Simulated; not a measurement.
# Ga2AsP: a stacking-fault curve

The task, for Ga2AsP: slide the crystal rigidly across a (1 0 -2) plane.

Computed with an electronic-structure code (DFT r2SCAN, scalar-relativistic, plane waves, PAW, unless a step's input says otherwise).

2 further runs of the same task are left out: 2 set aside as unsound or not needed. Runs told in other sessions of the task aren't counted.

## 1. The starting structure

Symmetry: R3m, No. 160, trigonal system. Conventional cell: a = 3.930 Å, b = 3.930 Å, c = 19.262 Å, α = 90.00°, β = 90.00°, γ = 120.00°. Ga (site symmetry 3m) has 3 P at 2.39 Å and 1 As at 2.45 Å in its first shell of neighbours. Around Ga (site symmetry 3m) lie 1 P at 2.36 Å and 3 As at 2.42 Å. Around P (site symmetry 3m) lie 4 Ga at 2.36 to 2.39 Å. As (site symmetry 3m) is surrounded by 4 Ga at 2.42 to 2.45 Å.

Structure file:

```cif
data_structure
_symmetry_space_group_name_H-M 'R3m:H'
_symmetry_Int_Tables_number 160
_cell_length_a 3.9297
_cell_length_b 3.9297
_cell_length_c 19.2615
_cell_angle_alpha 90.000
_cell_angle_beta 90.000
_cell_angle_gamma 120.000
_cell_volume 257.59
loop_
_atom_site_label
_atom_site_type_symbol
_atom_site_symmetry_multiplicity
_atom_site_Wyckoff_symbol
_atom_site_fract_x
_atom_site_fract_y
_atom_site_fract_z
_atom_site_occupancy
Ga1 Ga 3 a 0.00000 0.00000 0.00239 1
Ga2 Ga 3 a 0.33333 0.66667 0.16419 1
P1 P 3 a 0.33333 0.66667 0.04162 1
As1 As 3 a 0.66667 0.33333 0.20847 1
```

It goes back to an entry of the Materials Project, which need not be the stable form.

It is built from the cell relaxed beforehand with the same method (21.47 Å³/atom).

## 2. The reference cell

The cell is repeated 3 times, 12 atoms in all. Reference values: F = -39618.6011 eV; pressure -0.01 GPa; largest force 0.002 eV/Å; gap on the mesh 1.46 eV. It was computed beforehand with the settings of the runs below.

## 3. Setting up a stacking-fault curve

The cut lies on the cell's a–b face, a (1 0 -2) plane of area 26.76 Å², between layers 2.39 Å apart (As, P below, Ga above); the cell is 9.6 Å thick. Vector c is tilted by f times 1·a + 0·b (length 6.810 Å) with the atoms' Cartesian places fixed: one unrelaxed fault per cell.

## 4. f = 0.200

File input.yaml:

```yaml
crystal:
  lattice:
    - [0.0, 2.2687889909, -6.4205015722]
    - [-3.9296578039, 0.0, 0.0]
    - [1.964828902, 10.6633082573, -1.2841003144]
  atoms:
    - { symbol: Ga, position: [-0.0843430137, 0.3325375546, 0.4575251093] }
    - { symbol: Ga, position: [-0.1510096803, 0.9992042213, 0.7908584426] }
    - { symbol: Ga, position: [-0.017676347, 0.665870888, 0.124191776] }
    - { symbol: Ga, position: [0.4670817912, 0.1674923626, 0.1274347253] }
    - { symbol: Ga, position: [0.4004151246, 0.8341590293, 0.4607680586] }
    - { symbol: Ga, position: [0.3337484579, 0.500825696, 0.7941013919] }
    - { symbol: P, position: [0.0830186995, 0.2083501383, 0.2091502767] }
    - { symbol: P, position: [0.0163520328, 0.875016805, 0.54248361] }
    - { symbol: P, position: [-0.0503146339, 0.5416834717, 0.8758169434] }
    - { symbol: As, position: [0.4502825544, 0.041619941, 0.8756898821] }
    - { symbol: As, position: [0.5836158877, 0.7082866077, 0.2090232154] }
    - { symbol: As, position: [0.5169492211, 0.3749532744, 0.5423565487] }
basis:
  ecutwfc: 500
kpoints:
  mp_grid: { grid: [4, 7, 3] }
hamiltonian:
  xc: r2scan
scf:
  occupations: { method: gaussian, width: 0.05 }
output:
  forces: true
  stress: true
  eigenvalues: true
```

Run with:

```sh
$ dft run input.yaml --threads 2 --pin off --max-ram 5120MiB --backend cpu --events-out ev --progress --plain --runs-dir out
```

The program printed, shortened:

```text
Warning: crystal.symmetry: narrowed to the stabiliser of the k-point mesh — unitary ops 2 → 1; excluded 1 operation that carries a point of the 4×7×3 mesh (shift [0, 0, 0]) off the mesh (the run samples exactly the mesh kpoints.mp_grid names, as under crystal.symmetry.detect: false, and [...]
Warning: RAYON_NUM_THREADS=2 ignored (pool sized by the plan → 2); use --threads N
[...]
Pseudopotentials: kind: paw
Pseudopotential: Ga, paw, valence charge 13, recommended cutoff 500 eV (meta_gga), Ga.paw
Pseudopotential: P, paw, valence charge 5, recommended cutoff 500 eV (meta_gga), P.paw
Pseudopotential: As, paw, valence charge 15, recommended cutoff 500 eV (meta_gga), As.paw
Functional definition: r2SCAN
[...]
Crystal: 12 atoms, lattice volume = 257.591 Å³
Basis set: ecut = 500 eV, 6527 PW (Γ), exchange–correlation on 200×120×320 points (64 copies of the dense FFT grid, shifted against one another)
Bands: 83, of which v1, the nominal top of the filled ones, is band 69 counted from 1 (68 counted from 0)
Symmetry: 1 space group operations
k-points: 43 of 84 (time reversal used)
[...]
SCF iter   1: F=—  HF=-39616.647465 eV  |F-HF|=—  |Δ(HF+E_count)|=         —  Δρ=8.97e-3  dr2=1.37e-1  dr2_τ=3.21e-2  ethr=1.77e-3  ⟨swp⟩=6.4  Hψ=13955  notcnv=0  defer=85
[...]
SCF iter   8: F=-39616.689315 eV  HF=-39616.689315 eV  |F-HF|=2.18e-8  |Δ(HF+E_count)|=   2.34e-7  Δρ=2.90e-6  dr2=4.82e-8  dr2_τ=5.57e-10  ethr=7.25e-11  ⟨swp⟩=12.8  Hψ=19320  notcnv=0
[...]
SCF converged after 8 iterations
Free energy (F): -39616.689315 eV
[...]
E sigma→0 (E₀):  -39616.688883 eV
Entropy (-TS):   -0.000864 eV (-0.072 meV/atom)
Fermi energy:    7.934007 eV
[...]
--- Forces (eV/Å), atoms counted from 1 ---
  atom   1  Ga     0.00059384     0.12550629     0.22673261
  atom   2  Ga     0.00095121    -0.15939696    -0.07481665
  atom   3  Ga     0.00053179    -0.43331729     0.71692873
  atom   4  Ga     0.00019826    -0.78167877     0.66901556
  atom   5  Ga     0.00035053     0.11486036     0.33692356
  atom   6  Ga     0.00062357    -0.18460074     0.12278362
  atom   7  P     -0.00016402     0.09214000     0.17721874
  atom   8  P     -0.00038530    -0.16611195    -0.18359982
[...]
--- Stress (GPa, compression-positive) ---
       -0.367452       0.001106      -0.001440
        0.001106      -2.345006       5.435493
       -0.001440       5.435493       2.138925
  P = ⅓ Tr σ = -0.1912 GPa (-1.912 kbar)
--- Band table (eV; the first three rows and the last of 43) ---
[...]
```

Wall time 61 s (2 threads of Intel Xeon Platinum 8488C (Sapphire Rapids), shared host); peak memory 1.5 GiB.

## 5. Point f = 0.400

File input.yaml:

```yaml
crystal:
  lattice:
    - [0.0, 2.2687889909, -6.4205015722]
    - [-3.9296578039, 0.0, 0.0]
    - [1.964828902, 11.1170660555, -2.5682006289]
  atoms:
    - { symbol: Ga, position: [-0.1758480355, 0.3325375546, 0.4575251093] }
    - { symbol: Ga, position: [-0.3091813689, 0.9992042213, 0.7908584426] }
    - { symbol: Ga, position: [-0.0425147022, 0.665870888, 0.124191776] }
    - { symbol: Ga, position: [0.4415948462, 0.1674923626, 0.1274347253] }
    - { symbol: Ga, position: [0.3082615129, 0.8341590293, 0.4607680586] }
    - { symbol: Ga, position: [0.1749281795, 0.500825696, 0.7941013919] }
    - { symbol: P, position: [0.0411886441, 0.2083501383, 0.2091502767] }
    - { symbol: P, position: [-0.0921446892, 0.875016805, 0.54248361] }
    - { symbol: P, position: [-0.2254780225, 0.5416834717, 0.8758169434] }
    - { symbol: As, position: [0.275144578, 0.041619941, 0.8756898821] }
    - { symbol: As, position: [0.5418112446, 0.7082866077, 0.2090232154] }
    - { symbol: As, position: [0.4084779113, 0.3749532744, 0.5423565487] }
basis:
  ecutwfc: 500
kpoints:
  mp_grid: { grid: [4, 7, 3] }
hamiltonian:
  xc: r2scan
scf:
  occupations: { method: gaussian, width: 0.05 }
output:
  forces: true
  stress: true
  eigenvalues: true
```

Run with:

```sh
$ dft run input.yaml --threads 2 --pin off --max-ram 5120MiB --backend cpu --events-out ev --progress --plain --runs-dir out
```

The program printed, shortened:

```text
Warning: crystal.symmetry: narrowed to the stabiliser of the k-point mesh — unitary ops 2 → 1; excluded 1 operation that carries a point of the 4×7×3 mesh (shift [0, 0, 0]) off the mesh (the run samples exactly the mesh kpoints.mp_grid names, as under crystal.symmetry.detect: false, and [...]
Warning: RAYON_NUM_THREADS=2 ignored (pool sized by the plan → 2); use --threads N
[...]
[... 5 set-up lines as earlier in the session ...]
[...]
Crystal: 12 atoms, lattice volume = 257.591 Å³
Basis set: ecut = 500 eV, 6535 PW (Γ), exchange–correlation on 200×120×360 points (64 copies of the dense FFT grid, shifted against one another)
Bands: 83, of which v1, the nominal top of the filled ones, is band 69 counted from 1 (68 counted from 0)
[... 1 set-up line as earlier in the session ...]
[...]
SCF iter   9: F=-39615.513577 eV  HF=-39615.513577 eV  |F-HF|=3.52e-9  |Δ(HF+E_count)|=   2.64e-9  Δρ=3.09e-6  dr2=2.73e-8  dr2_τ=5.16e-10  ethr=7.25e-11  ⟨swp⟩=12.2  Hψ=15676  notcnv=0
[...]
SCF converged after 9 iterations
Free energy (F): -39615.513577 eV
[...]
E sigma→0 (E₀):  -39615.513166 eV
Entropy (-TS):   -0.000823 eV (-0.069 meV/atom)
Fermi energy:    7.788184 eV
[...]
--- Forces (eV/Å), atoms counted from 1 ---
  atom   1  Ga     0.00014999     0.30262665    -0.16814761
  atom   2  Ga    -0.00084313    -0.11995294    -0.24808123
  atom   3  Ga    -0.00118838     0.08028243    -0.32419051
  atom   4  Ga    -0.00169876    -0.00952644    -0.10489559
  atom   5  Ga    -0.00037450     0.39672879     0.10584510
  atom   6  Ga    -0.00450252    -0.15727866     0.30954625
  atom   7  P     -0.00126795     0.33273969    -0.04934148
  atom   8  P     -0.00099752    -0.30486431     0.00701133
[...]
--- Stress (GPa, compression-positive) ---
       -2.304052      -0.000015       0.008130
       -0.000015       4.780068      -0.887152
        0.008130      -0.887153      -1.888746
  P = ⅓ Tr σ = 0.1958 GPa (1.958 kbar)
--- Band table (eV; the first three rows and the last of 43) ---
[...]
```

It took 66 s on 2 threads of Intel Xeon Platinum 8488C (Sapphire Rapids), shared host; peak memory 1.5 GiB.

## 6. f = 0.600

File input.yaml:

```yaml
crystal:
  lattice:
    - [0.0, 2.2687889909, -6.4205015722]
    - [-3.9296578039, 0.0, 0.0]
    - [1.964828902, 11.5708238536, -3.8523009433]
  atoms:
    - { symbol: Ga, position: [-0.2673530574, 0.3325375546, 0.4575251093] }
    - { symbol: Ga, position: [-0.4673530574, 0.9992042213, 0.7908584426] }
    - { symbol: Ga, position: [-0.0673530574, 0.665870888, 0.124191776] }
    - { symbol: Ga, position: [0.4161079011, 0.1674923626, 0.1274347253] }
    - { symbol: Ga, position: [0.2161079011, 0.8341590293, 0.4607680586] }
    - { symbol: Ga, position: [0.0161079011, 0.500825696, 0.7941013919] }
    - { symbol: P, position: [-0.0006414112, 0.2083501384, 0.2091502767] }
    - { symbol: P, position: [-0.2006414112, 0.875016805, 0.54248361] }
    - { symbol: P, position: [-0.4006414112, 0.5416834717, 0.8758169434] }
    - { symbol: As, position: [0.1000066016, 0.041619941, 0.8756898821] }
    - { symbol: As, position: [0.5000066016, 0.7082866077, 0.2090232154] }
    - { symbol: As, position: [0.3000066016, 0.3749532744, 0.5423565487] }
basis:
  ecutwfc: 500
kpoints:
  mp_grid: { grid: [4, 7, 3] }
hamiltonian:
  xc: r2scan
scf:
  occupations: { method: gaussian, width: 0.05 }
output:
  forces: true
  stress: true
  eigenvalues: true
  write_density: true
  write_potential: true
  elf: true
  volumetric_format: npy
```

Run with:

```sh
$ dft run input.yaml --threads 2 --pin off --max-ram 5120MiB --backend cpu --events-out ev --progress --plain --runs-dir out
```

The program printed, shortened:

```text
Warning: crystal.symmetry: narrowed to the stabiliser of the k-point mesh — unitary ops 2 → 1; excluded 1 operation that carries a point of the 4×7×3 mesh (shift [0, 0, 0]) off the mesh (the run samples exactly the mesh kpoints.mp_grid names, as under crystal.symmetry.detect: false, and [...]
Warning: RAYON_NUM_THREADS=2 ignored (pool sized by the plan → 2); use --threads N
[...]
[... 5 set-up lines as earlier in the session ...]
[...]
Crystal: 12 atoms, lattice volume = 257.591 Å³
Basis set: ecut = 500 eV, 6535 PW (Γ), exchange–correlation on 200×120×384 points (64 copies of the dense FFT grid, shifted against one another)
Bands: 83, of which v1, the nominal top of the filled ones, is band 69 counted from 1 (68 counted from 0)
[... 1 set-up line as earlier in the session ...]
[...]
SCF iter   8: F=-39616.231866 eV  HF=-39616.231866 eV  |F-HF|=8.42e-9  |Δ(HF+E_count)|=   6.30e-7  Δρ=5.40e-6  dr2=9.63e-8  dr2_τ=1.40e-9  ethr=7.25e-11  ⟨swp⟩=17.5  Hψ=29215  notcnv=0
[...]
SCF converged after 8 iterations
Free energy (F): -39616.231866 eV
[...]
E sigma→0 (E₀):  -39616.231163 eV
Entropy (-TS):   -0.001405 eV (-0.117 meV/atom)
Fermi energy:    7.594297 eV
[...]
--- Forces (eV/Å), atoms counted from 1 ---
  atom   1  Ga     0.00215877     0.25888770    -0.07639538
  atom   2  Ga    -0.00091553    -0.15763182     0.01097595
  atom   3  Ga    -0.00220812    -0.15044897     0.17835630
  atom   4  Ga    -0.00266127    -0.23298250     0.31554232
  atom   5  Ga     0.00216272     0.26837673     0.19109892
  atom   6  Ga    -0.00201557    -0.08002910     0.30377069
  atom   7  P      0.00254072    -0.09878347    -0.18227248
  atom   8  P     -0.00079666    -0.31005521    -0.11044775
[...]
--- Stress (GPa, compression-positive) ---
       -2.704148       0.004678      -0.017533
        0.004678       0.757610       0.529484
       -0.017533       0.529484      -0.712971
  P = ⅓ Tr σ = -0.8865 GPa (-8.865 kbar)
--- Band table (eV; the first three rows and the last of 43) ---
[...]
```

Wall time 82 s (2 threads of Intel Xeon Platinum 8488C (Sapphire Rapids), shared host); peak memory 1.5 GiB.

Axes a, b and c in the maps are those of this run's conventional cell (a, b, c = 19.300, 3.930, 6.810 Å).

Density in a lattice plane of the grid's cell (edges 19.30 and 6.81 Å, at 0.104 of the third edge), which holds Ga and P and As.

Ten even steps from ' ' (0.02 e/Å³) to '@' (9.55 e/Å³):
```
  ..                        ::::  %%%%          
            ..::  **##      --::  ....          
            ++--  ::..                      ....
                                            **--
    --==                                        
    ::..                            ::--        
                    ..::            ::::        
  @@@@              --::                        
```
Columns run along the first of these edges and rows up along the second, over one cell in 24 and 8 even steps from the bottom left corner. Atoms in the plane (fractional): Ga at (0.77, 0.19), Ga at (0.10, 0.32), Ga at (0.44, 0.06), Ga at (0.94, 0.54), Ga at (0.27, 0.68), Ga at (0.60, 0.81), P at (0.90, 0.21), P at (0.23, 0.34), P at (0.56, 0.48), As at (0.06, 0.98), As at (0.40, 0.71), As at (0.73, 0.84).

ELF in the same plane.

Ten even steps from '0' (0.01) to '9' (0.84):
```
877500223895021183360000
133002118446021176650022
200002017664299513310222
202238951430931700000101
021084260000988600223885
021177850022132002118436
289613300111200002118783
832600000211212238961430
```
Columns run along the first of these edges and rows up along the second, over one cell in 24 and 8 even steps from the bottom left corner. Atoms in the plane (fractional): Ga at (0.77, 0.19), Ga at (0.10, 0.32), Ga at (0.44, 0.06), Ga at (0.94, 0.54), Ga at (0.27, 0.68), Ga at (0.60, 0.81), P at (0.90, 0.21), P at (0.23, 0.34), P at (0.56, 0.48), As at (0.06, 0.98), As at (0.40, 0.71), As at (0.73, 0.84).

Both are smooth fields of the valence electrons: close to the nuclei they are not physical.

Maxima of ELF outside the ion cores: 0.92 on the P–Ga line, 0.9 Å from P; 0.91 beside P, off the lines to its neighbours, 0.8 Å from P; 0.80 on the As–Ga line, 1.2 Å from As.

## 7. Results of the scan

All points in order; energies are free energies above the reference cell:

| f | γ (mJ/m²) | shear traction (GPa) | gap on the mesh (eV) |
| --- | --- | --- | --- |
| 0.000 | 0 | 0.0 | 1.46 |
| 0.200 | 1145 | 14.9 | 0.03 |
| 0.400 | 1849 | -6.4 | 0.00 |
| 0.600 | 1419 | 1.4 | 0.00 |

Where the gap reads zero, the mesh chosen for the insulator is on the coarse side.

## 8. Outcome

```
                      quantity                    value
  highest fault energy sampled  1849 mJ/m² at f = 0.400
largest shear traction sampled                 14.9 GPa
```

The highest point computed is 1849 mJ/m², at f = 0.400; the true top can lie between points. The values are for rigid blocks: relaxation normal to the plane would bring them down. The gap on the mesh, 1.46 eV at the start, reads zero at f = 0.400.
